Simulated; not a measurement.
**A point defect in Te3As2: Te vacancy**

A defect calculation: Te vacancy in Te3As2, supercell of 30 sites.

Method: DFT PBEsol, scalar-relativistic, plane waves, PAW.

4 further runs of the same task are left out: 1 that didn't finish, 3 set aside as unsound or not needed.

**1. The structure to begin with**

It takes space group C2/m (No. 12, monoclinic). The conventional cell has a = 14.142 Å, b = 4.025 Å, c = 9.742 Å, α = 90.00°, β = 96.13°, γ = 90.00°. Around Te (site symmetry m) lie 3 As at 2.76 to 2.92 Å. Te (site symmetry m) has 3 As at 2.67 to 2.94 Å in its first shell of neighbours. Around Te (site symmetry m) lie 3 As at 2.78 to 2.81 Å. Around As (site symmetry m) lie 6 Te at 2.78 to 2.94 Å. As (site symmetry m) has 3 Te at 2.67 to 2.76 Å in its first shell of neighbours.

Structure file:

```
Te As
1.0
     7.07092   -2.01272   -0.06306
     7.07092    2.01272   -0.06306
    -0.95456    0.00000    9.69512
Te As
6 4
Direct
  0.02938 0.02938 0.28551
  0.97062 0.97062 0.71449
  0.78165 0.78165 0.34071
  0.21835 0.21835 0.65929
  0.37661 0.37661 0.03810
  0.62339 0.62339 0.96190
  0.20048 0.20048 0.14151
  0.79952 0.79952 0.85849
  0.61544 0.61544 0.44782
  0.38456 0.38456 0.55218
```

This cell was relaxed beforehand with the same method: volume 27.57 Å³/atom, gap on the mesh 0.25 eV.

The perfect supercell (rows -1 2 0; 2 -1 0; 0 0 -1 in vectors of this cell) comes from an earlier run at this level (30 atoms, E(σ→0) -181984.0349 eV, gap 0.72 eV on its own mesh).

**2. Making the defect**

The atom at (0.029, 0.029, 0.714) of the supercell is taken out. A small random displacement (spread 0.05 Å) lets the symmetry of the site break. Its neighbours are 2 As at 2.76 Å, 1 As at 2.92 Å.

**3. Relaxing the defect**

input.yaml reads:

```yaml
crystal:
  lattice:
    - [7.0709225402, 6.0381508836, -0.0630632553]
    - [7.0709225402, -6.0381508836, -0.0630632553]
    - [0.9545624306, 0.0, -9.6951203709]
  atoms:
    - { symbol: Te, position: [0.6960461325, 0.3627127992, 0.7144853006] }
    - { symbol: Te, position: [0.3627127992, 0.6960461325, 0.7144853006] }
    - { symbol: Te, position: [0.9706205342, 0.9706205342, 0.2855146994] }
    - { symbol: Te, position: [0.6372872008, 0.3039538675, 0.2855146994] }
    - { symbol: Te, position: [0.3039538675, 0.6372872008, 0.2855146994] }
    - { symbol: Te, position: [0.7816527412, 0.7816527412, 0.6592863652] }
    - { symbol: Te, position: [0.4483194078, 0.1149860745, 0.6592863652] }
    - { symbol: Te, position: [0.1149860745, 0.4483194078, 0.6592863652] }
    - { symbol: Te, position: [0.2183472588, 0.2183472588, 0.3407136348] }
    - { symbol: Te, position: [0.8850139255, 0.5516805922, 0.3407136348] }
    - { symbol: Te, position: [0.5516805922, 0.8850139255, 0.3407136348] }
    - { symbol: Te, position: [0.3766068207, 0.3766068207, 0.9618985786] }
    - { symbol: Te, position: [0.0432734873, 0.709940154, 0.9618985786] }
    - { symbol: Te, position: [0.709940154, 0.0432734873, 0.9618985786] }
    - { symbol: Te, position: [0.6233931793, 0.6233931793, 0.0381014214] }
    - { symbol: Te, position: [0.290059846, 0.9567265127, 0.0381014214] }
    - { symbol: Te, position: [0.9567265127, 0.290059846, 0.0381014214] }
    - { symbol: As, position: [0.2116933236, 0.1909684457, 0.8558018696], spin: 0.667 }
    - { symbol: As, position: [0.8671494707, 0.5338161374, 0.8584854529] }
    - { symbol: As, position: [0.5338161374, 0.8671494707, 0.8584854529] }
    - { symbol: As, position: [0.7995171959, 0.7995171959, 0.1415145471] }
    - { symbol: As, position: [0.4661838626, 0.1328505293, 0.1415145471] }
    - { symbol: As, position: [0.1328505293, 0.4661838626, 0.1415145471] }
    - { symbol: As, position: [0.6154447441, 0.6154447441, 0.5521830222] }
    - { symbol: As, position: [0.2841989561, 0.954790377, 0.5522283646], spin: 0.667 }
    - { symbol: As, position: [0.9451424314, 0.2834070001, 0.5491240966], spin: 0.667 }
    - { symbol: As, position: [0.3845552559, 0.3845552559, 0.4478169778] }
    - { symbol: As, position: [0.0512219226, 0.7178885892, 0.4478169778] }
    - { symbol: As, position: [0.7178885892, 0.0512219226, 0.4478169778] }
  host:
    lattice:
      - [7.0709225402, -2.0127169612, -0.0630632553]
      - [7.0709225402, 2.0127169612, -0.0630632553]
      - [-0.9545624306, 0.0, 9.6951203709]
    atoms:
      - { symbol: Te, position: [0.0293794658, 0.0293794658, 0.2855146994] }
      - { symbol: Te, position: [0.9706205342, 0.9706205342, 0.7144853006] }
      - { symbol: Te, position: [0.7816527412, 0.7816527412, 0.3407136348] }
      - { symbol: Te, position: [0.2183472588, 0.2183472588, 0.6592863652] }
      - { symbol: Te, position: [0.3766068207, 0.3766068207, 0.0381014214] }
      - { symbol: Te, position: [0.6233931793, 0.6233931793, 0.9618985786] }
      - { symbol: As, position: [0.2004828041, 0.2004828041, 0.1415145471] }
      - { symbol: As, position: [0.7995171959, 0.7995171959, 0.8584854529] }
      - { symbol: As, position: [0.6154447441, 0.6154447441, 0.4478169778] }
      - { symbol: As, position: [0.3845552559, 0.3845552559, 0.5521830222] }
basis:
  ecutwfc: 420
  xc_grid: 2
kpoints:
  mp_grid: { grid: [2, 2, 2], shift: [0.5, 0.5, 0.5] }
hamiltonian:
  xc: pbesol
scf:
  occupations: { method: gaussian, width: 0.02 }
output:
  forces: true
  stress: false
  eigenvalues: true
  populations: true
  charged_corrections: { defect_position: [0.02937947, 0.02937947, 0.7144853] }
  write_density: true
  write_potential: true
  elf: true
  volumetric_format: npy
magnetization:
  spin_polarized: true
relax:
  adjacent_minimum: "off"
  f_tol: 0.025
  max_steps: 45
```

Launch:

```console
$ dft run input.yaml --threads 4 --pin off --max-ram 10240MiB --backend cpu --events-out ev --progress --plain --runs-dir out
```

The log of the run (excerpt; [...] marks lines left out):

```text
Warning: RAYON_NUM_THREADS=4 ignored (pool sized by the plan → 4); use --threads N
[...]
Pseudopotentials: kind: paw
Pseudopotential: Te, paw, valence charge 16, recommended cutoff 420 eV (normal), Te.paw
Pseudopotential: As, paw, valence charge 15, recommended cutoff 420 eV (normal), As.paw
Functional definition: PBEsol
[...]
Crystal: 29 atoms, lattice volume = 827.145 Å³
Basis set: ecut = 420 eV, 16183 PW (Γ), exchange–correlation on 128×128×144 points (8 copies of the dense FFT grid, shifted against one another)
Bands: 273, of which v1, the nominal top of the filled ones, is band 226 counted from 1 (225 counted from 0)
Symmetry: 1 space group operations
Space group: P1 (ITA 1), of the structure as read, at distance tolerance 9.4e-5 Å
Magnetic group: BNS 1.1 (UNI 1), of the structure as read, at distance tolerance 9.4e-5 Å
k-points: 4 of 8 (time reversal used)
[...]
Starting moments: Σ|m| = 2.001 μB on 3 of 29 sites
[...]
SCF iter   1: F=—  HF=-175080.839310 eV  |F-HF|=—  |Δ(HF+E_count)|=         —  Δρ=1.67e-2 (↑1.67e-2 ↓1.63e-2)  dr2=1.50e0  dr2_m=1.65e0  M=0.000 μB ∫|m|=0.348 μB  β_m=0.30  ethr=3.27e-4  ⟨swp⟩=4.9  Hψ=10867  notcnv=0
[...]
spin=Collinear: Resta preconditioning applied to the charge; magnetization (m = ρ↑ − ρ↓) channel mixes plain (no charge-response kernel on spin).
[...]
spin-set hold released at iteration 7 (site moments contracting): the magnetisation degrees of freedom join the quasi-Newton model from the next iteration; the mixer history was flushed
[...]
WARN: the starting moments were not kept: the SCF closed with an absolute magnetisation of 5.9e-4 μB, where they sum to 2.001 μB in size (3 sites). That is at most 0.1 of that sum. Measured as dr2_m measures the in/out step, that magnetisation stands 5.8e-9 eV from none, at or under the [...]
relax step   1: F+E_penalty+E_count = -175080.83061337 eV  Δ(F+E_penalty+E_count) = +0.000e0 eV  max|allowed force component| = 5.184e-1 eV/Å  Δτ_max = 0.0000 Å  (12 SCF iters, dr2 threshold 1.56e-5 eV, accepted)
[...]
relax step   2: F+E_penalty+E_count = -175080.86396265 eV  Δ(F+E_penalty+E_count) = -3.335e-2 eV  max|allowed force component| = 3.365e-1 eV/Å  Δτ_max = 0.1916 Å  (8 SCF iters, dr2 threshold 1.68e-5 eV, accepted)
[...]
spin=Collinear: Resta preconditioning applied to the charge; magnetization (m = ρ↑ − ρ↓) channel mixes plain (no charge-response kernel on spin).
[...]
SCF iter   3: F=—  HF=-175080.935240 eV  |F-HF|=—  |Δ(HF+E_count)|=   5.86e-2  Δρ=1.29e-3 (↑1.29e-3 ↓1.26e-3)  dr2=1.49e-2  dr2_m=1.04e-2  M=0.000 μB ∫|m|=0.047 μB  β_m=0.57  ethr=1.34e-5  ⟨swp⟩=2.0  Hψ=2656  notcnv=0  defer=316
```

**4. The log goes on: Te vacancy (site i), charge +0, atoms relaxed at the host's cell**

Output, continued (excerpt; [...] marks lines left out):

```text
SCF iter   4: F=—  HF=-175080.941732 eV  |F-HF|=—  |Δ(HF+E_count)|=   6.49e-3  Δρ=1.81e-4 (↑1.64e-4 ↓1.81e-4)  dr2=7.99e-4  dr2_m=1.17e-4  M=0.000 μB ∫|m|=0.022 μB  β_m=0.63  ethr=3.29e-6  ⟨swp⟩=2.0  Hψ=2650  notcnv=0  defer=316
[...]
relax step   3: F+E_penalty+E_count = -175080.94222380 eV  Δ(F+E_penalty+E_count) = -7.826e-2 eV  max|allowed force component| = 1.801e-1 eV/Å  Δτ_max = 0.2000 Å  (9 SCF iters, dr2 threshold 7.08e-6 eV, accepted)
[...]
relax step   8: F+E_penalty+E_count = -175081.06213437 eV  Δ(F+E_penalty+E_count) = -1.220e-2 eV  max|allowed force component| = 5.357e-2 eV/Å  Δτ_max = 0.1000 Å  (7 SCF iters, dr2 threshold 2.98e-6 eV, accepted)
[...]
relax step  13: F+E_penalty+E_count = -175081.07491144 eV  Δ(F+E_penalty+E_count) = -1.966e-3 eV  max|allowed force component| = 2.502e-2 eV/Å  Δτ_max = 0.0661 Å  (9 SCF iters, accepted)
[...]
SCF converged after 8 iterations
Magnetization: 0.0000 μB (226.0000 up, 226.0000 down)
Absolute magnetization: 0.0000 μB (∫|ρ↑−ρ↓|, with the PAW one-centre terms)
Spin contamination: 0.0000 ħ² per cell (⟨S²⟩ above its minimum at these occupations)
[...]
Free energy (F): -175081.089842 eV
[...]
E sigma→0 (E₀):  -175081.089842 eV
Fermi energy:    9.349630 eV
[...]
--- Forces (eV/Å), atoms counted from 1 ---
  atom   1  Te    -0.00282464    -0.00409609     0.00130161
  atom   2  Te     0.00226125     0.00296881     0.00167503
  atom   3  Te     0.00021757     0.00214426    -0.00349277
  atom   4  Te    -0.00004213     0.00333755    -0.00215376
  atom   5  Te    -0.00180247    -0.00068354     0.00385280
  atom   6  Te    -0.00052607    -0.00530078     0.00378911
  atom   7  Te     0.00394773     0.00954579     0.00334624
  atom   8  Te    -0.00047652    -0.00186269     0.00303573
[...]
--- Band table (eV; the first three rows and the last of 8) ---
[...]
```

**5. The log goes on: Te vacancy (site i), charge +0, atoms relaxed at the host's cell**

The log, continued:

```text
  k-point 1 ↑: bands = ["-28.1128", "-28.1073", "-28.0169", "-27.9864", "-27.9690", "-27.8953", "-27.8733", "-27.8593", "-27.8550", "-27.8482", "-27.8292", "-27.8242", "-27.8234", "-27.8186", "-27.7982", "-27.7821", "-27.7792", "-27.7672", "-27.7650", "-27.7597", "-27.7582", "-27.7530", "-27.7478", "-27.7451", "-27.7427", "-27.7426", "-27.7350", "-27.7312", "-27.7307", "-27.7302", "-27.7293", "-27.7248", "-27.7193", "-27.7145", "-27.7105", "-27.7085", "-27.7062", "-27.7062", "-27.6999", "-27.6878", "-27.6858", "-27.6855", "-27.6848", "-27.6805", "-27.6802", "-27.6776", "-27.6773", "-27.6719", "-27.6711", "-27.6683", "-27.6625", "-27.6540", "-27.6500", "-27.6470", "-27.6429", "-27.6393", "-27.6383", "-27.6367", "-27.6282", "-27.6276", "-27.6252", "-27.6222", "-27.6126", "-27.6103", "-27.6064", "-27.6045", "-27.6028", "-27.5742", "-27.5732", "-27.5691", "-27.5459", "-27.5388", "-27.5291", "-27.5105", "-27.5099", "-27.5046", "-27.4954", "-27.4820", "-27.4774", "-27.4757", "-27.4697", "-27.4688", "-27.4154", "-27.4029", "-27.3924", "-27.0929", "-27.0916", "-27.0875", "-27.0838", "-27.0830", "-27.0824", "-27.0775", "-27.0751", "-27.0720", "-27.0715", "-27.0708", "-27.0654", "-27.0646", "-27.0643", "-27.0632", "-27.0574", "-27.0572", "-27.0535", "-27.0515", "-27.0504", "-27.0494", "-27.0471", "-27.0455", "-27.0369", "-27.0308", "-27.0292", "-27.0268", "-27.0234", "-27.0213", "-27.0207", "-27.0189", "-27.0172", "-27.0147", "-27.0125", "-27.0113", "-27.0096", "-27.0077", "-27.0065", "-27.0044", "-26.9999", "-26.9982", "-26.9946", "-26.9925", "-26.9922", "-26.9813", "-26.9801", "-26.9750", "-26.9728", "-26.9720", "-26.9715", "-26.9712", "-26.9612", "-26.9477", "-26.9371", "-26.9314", "-26.6329", "-26.6299", "-26.5664", "-26.5261", "-26.5155", "-4.8134", "-4.3224", "-4.0451", "-3.9211", "-3.5868", "-3.4766", "-3.3590", "-2.8719", "-2.7509", "-2.5023", "-2.3507", "-2.2581", "-2.1253", "-2.0572", "-2.0092", "-1.9132", "-1.7605", "-1.6710", "-1.5308", "-0.9113", "-0.8213", "-0.6356", "-0.4620", "-0.2311", "-0.0856", "0.1090", "0.2925", "0.3809", "1.3764", "3.6135", "3.7492", "3.8108", "4.0734", "4.1305", "4.1820", "4.3264", "4.6342", "4.6862", "4.7598", "4.8328", "4.8795", "5.0098", "5.0993", "5.1772", "5.2249", "5.3960", "5.5872", "5.6179", "5.7139", "5.7877", "5.8928", "5.9898", "6.1130", "6.2261", "6.2847", "6.4312", "6.5091", "6.6762", "6.7752", "6.8578", "6.9273", "7.0749", "7.1165", "7.4252", "7.5685", "7.6749", "7.7879", "7.8498", "7.9352", "8.0156", "8.1128", "8.1560", "8.2133", "8.2851", "8.3709", "8.4461", "8.5502", "8.6184", "8.6712", "8.7666", "8.9888", "9.6457", "9.9608", "10.0172", "10.0558", "10.1471", "10.1744", "10.2706", "10.3125", "10.4675", "10.5995", "10.6547", "10.7966", "10.8357", "10.8979", "11.0924", "11.1731", "11.2704", "11.3702", "11.5855", "11.6494", "11.6858", "11.9335", "12.0819", "12.2036", "12.2887", "12.3899", "12.4065", "12.5252", "12.6556", "12.8151", "12.8881", "13.0173", "13.2050", "13.3106", "13.5267", "13.6495", "13.7101", "13.8094", "13.8556", "13.9794", "14.2076", "14.3207", "14.3487", "14.8786", "15.0086", "15.1217", "15.1688"]
[... 2 lines left out ...]
--- Relaxed structure (22 steps of the walk, 18 accepted, 0 SCFs on fresh bases) ---
  F+E_penalty+E_count = -175081.08984154 eV   max|allowed force component| = 9.546e-3 eV/Å
  atoms:
    - { symbol: Te, position: [0.6926527177233032, 0.3727458349178837, 0.70512146599534] }
    - { symbol: Te, position: [0.35710797483649276, 0.7047718680475235, 0.7257023716585339] }
    - { symbol: Te, position: [0.9793277253759406, 0.9638168626582398, 0.2864529876254199] }
    - { symbol: Te, position: [0.644032714552894, 0.3017304969801874, 0.28154773885218976] }
    - { symbol: Te, position: [0.30836417168025715, 0.6325144488672633, 0.28880625668438853] }
    - { symbol: Te, position: [0.784759094991517, 0.7806282030003703, 0.6654349713360239] }
    - { symbol: Te, position: [0.45785736853701847, 0.10687329672031232, 0.6573930839249906] }
    - { symbol: Te, position: [0.11755500101621053, 0.4432827410504416, 0.6565229693145801] }
    - { symbol: Te, position: [0.22439150063499508, 0.21233561092083825, 0.33848041156189684] }
    - { symbol: Te, position: [0.8786167164188106, 0.5546144694401456, 0.34626296717927674] }
    - { symbol: Te, position: [0.5506509034573784, 0.8887622563435905, 0.3405229774845447] }
    - { symbol: Te, position: [0.3714212880411896, 0.37496419582461754, 0.9593797049986669] }
    - { symbol: Te, position: [0.04267380688348424, 0.7072206845487788, 0.9628910695972257] }
    - { symbol: Te, position: [0.7162381117668932, 0.04586948122079171, 0.955614643402634] }
    - { symbol: Te, position: [0.6252978377986291, 0.6218182588589429, 0.04083244215657243] }
    - { symbol: Te, position: [0.29522604454742263, 0.9515732988885697, 0.0357268858878366] }
    - { symbol: Te, position: [0.9623038946706216, 0.27989173350866914, 0.036139172390587906] }
    - { symbol: As, position: [0.21152935221918823, 0.16480509629976922, 0.8337574760270642] }
    - { symbol: As, position: [0.8701431735075285, 0.52802755694579, 0.8613589813448871] }
    - { symbol: As, position: [0.540937081586039, 0.8618767117188855, 0.8596225973534484] }
    - { symbol: As, position: [0.7944490567119138, 0.8118237195093303, 0.13408543968316827] }
    - { symbol: As, position: [0.4633266063090198, 0.13812241659147095, 0.13332629360633946] }
    - { symbol: As, position: [0.13599071387018102, 0.4513279138625208, 0.13908463812003294] }
    - { symbol: As, position: [0.6072218057871182, 0.6375429947848927, 0.549256587622112] }
    - { symbol: As, position: [0.239740057911098, 0.9695636407480948, 0.6217421324081173] }
    - { symbol: As, position: [0.9327849784271314, 0.3214609675830358, 0.5282476517278757] }
    - { symbol: As, position: [0.38923488631783154, 0.3789373802366297, 0.44486403220188836] }
    - { symbol: As, position: [0.06083059939258881, 0.7129699084795228, 0.4512259819520296] }
    - { symbol: As, position: [0.725617768027303, 0.04854201614288997, 0.44041360080232833] }
--- Löwdin populations: 29 sites ---
  site symbol       q [e]    m [muB]
     0     Te     15.9723    -0.0000
     1     Te     15.8491     0.0000
     2     Te     15.8873    -0.0000
     3     Te     15.9046     0.0000
     4     Te     15.9246     0.0000
     5     Te     15.8958     0.0000
     6     Te     15.8004     0.0000
     7     Te     15.8919     0.0000
     8     Te     15.8746     0.0000
     9     Te     15.7765    -0.0000
    10     Te     15.9078    -0.0000
    11     Te     15.9610     0.0000
    12     Te     15.9922     0.0000
    13     Te     15.9109     0.0000
    14     Te     15.9229    -0.0000
    15     Te     15.9034    -0.0000
    16     Te     16.0044    -0.0000
    17     As     14.9832     0.0000
    18     As     14.9826    -0.0000
    19     As     14.9836    -0.0000
    20     As     15.0143     0.0000
    21     As     14.9915     0.0000
    22     As     14.9895    -0.0000
    23     As     15.0195    -0.0000
    24     As     15.1392    -0.0000
    25     As     15.0319     0.0000
    26     As     15.0416    -0.0000
    27     As     15.0352     0.0000
    28     As     15.0398    -0.0000
  spilling = 0.003027 (of n_electrons = 452.000000)
```

It took 30 min on 4 threads of Intel Xeon Platinum 8259CL at 2.50GHz (Skylake/Cascade Lake), shared host; peak memory 4.6 GiB.

Relaxation path:

```
step  energy from step 1 (eV/cell)  largest force component (eV/Å)
   1                        0.0000                          0.5184
   2                       -0.0334                          0.3365
   3                       -0.1116                          0.1801
   4                       -0.1424                          0.2261
   5                       -0.1859                          0.1590
  6x                       -0.1835                          0.4293
   7                       -0.2193                          0.0931
   8                       -0.2315                          0.0536
   9                       -0.2366                          0.0546
  10                       -0.2396                          0.0288
  11                       -0.2410                          0.0288
  12                       -0.2423                          0.0224
  13                       -0.2443                          0.0250
  14                       -0.2473                          0.0887
  15                       -0.2509                          0.0850
  16                       -0.2559                          0.0599
  17                       -0.2576                          0.0447
 18x                       -0.2575                          0.0292
  19                       -0.2576                          0.0446
 20x                       -0.2575                          0.0293
 21x                       -0.2549                          0.0793
  22                       -0.2592                          0.0095
```

Step 1 is the start. 4 steps were tried and not accepted (6, 18, 20, 21; marked x where the table lists them).

The atom that moved most is As25, by 0.77 Å.

For the maps the cell is shifted so that the defect's site lies at its middle.

Density in a lattice plane of the grid's cell (edges 9.30 and 9.74 Å, at 0.514 of the third edge), which holds Te and As.

Values in e/Å³, 12 rows by 12 columns:
```
 0.46  0.12  0.07  0.05  0.06  0.11  0.10  0.06  0.13  0.22  0.27  0.70
 0.25  0.32  0.59  0.32  0.07  0.03  0.03  0.07  0.35  0.75  0.43  0.30
 0.12  0.66 13.38  3.04  0.18  0.03  0.02  0.07  0.32  0.60  0.29  0.10
 0.09  0.38  2.97  1.12  0.15  0.02  0.02  0.08  0.28  0.31  0.13  0.07
 0.14  0.10  0.16  0.13  0.04  0.01  0.02  0.09  0.28  0.23  0.13  0.17
 0.53  0.10  0.03  0.02  0.01  0.00  0.02  0.11  0.31  0.26  0.35  1.10
 1.02  0.15  0.04  0.02  0.01  0.01  0.02  0.20  1.05  0.67  0.56  3.48
 0.30  0.18  0.30  0.19  0.04  0.01  0.02  0.12  0.51  0.43  0.23  0.35
 0.10  0.36 10.86  2.82  0.16  0.04  0.03  0.04  0.11  0.11  0.06  0.06
 0.14  0.33  4.28  2.01  0.30  0.26  0.16  0.07  0.10  0.11  0.06  0.09
 0.19  0.15  0.17  0.19  0.37  1.19  0.60  0.13  0.09  0.10  0.08  0.13
 0.24  0.08  0.04  0.05  0.20  0.64  0.46  0.11  0.05  0.07  0.11  0.27
```
Columns run along the first of these edges and rows up along the second, over one cell in 12 and 12 even steps from the bottom left corner. Atoms in the plane (fractional): Te at (0.18, 0.73), As at (0.19, 0.22).

ELF in the same plane.

Ten even steps from '0' (0.00) to '9' (0.78):
```
7410000267774112333578
7533331012321147777778
6666676200000277667776
4665357610000376556643
2651016840000267666521
2662016961000247875210
1476568960001356652101
2147899730002566532233
6311344200003566533577
7720000000014787545556
6750000000026998766533
6741110000016997778644
7635886200004898777766
4358999610001478754355
1377469721100023321011
3475337745641013321012
5567667777885125641135
5445556766688325652135
4321223665578412321134
5310002676777300111356
```
Columns run along the first of these edges and rows up along the second, over one cell in 22 and 20 even steps from the bottom left corner. Atoms in the plane (fractional): Te at (0.18, 0.73), As at (0.19, 0.22).

Both are smooth fields of the valence electrons: close to the nuclei they are not physical.

Outside the cores ELF peaks at 0.82 beside As, off the lines to its neighbours, 1.1 Å from As; 0.77 beside Te, off the lines to its neighbours, 1.4 Å from Te; 0.72 in the shell around As, 0.8 Å from As.

(Part 1 of 2 ends here.)
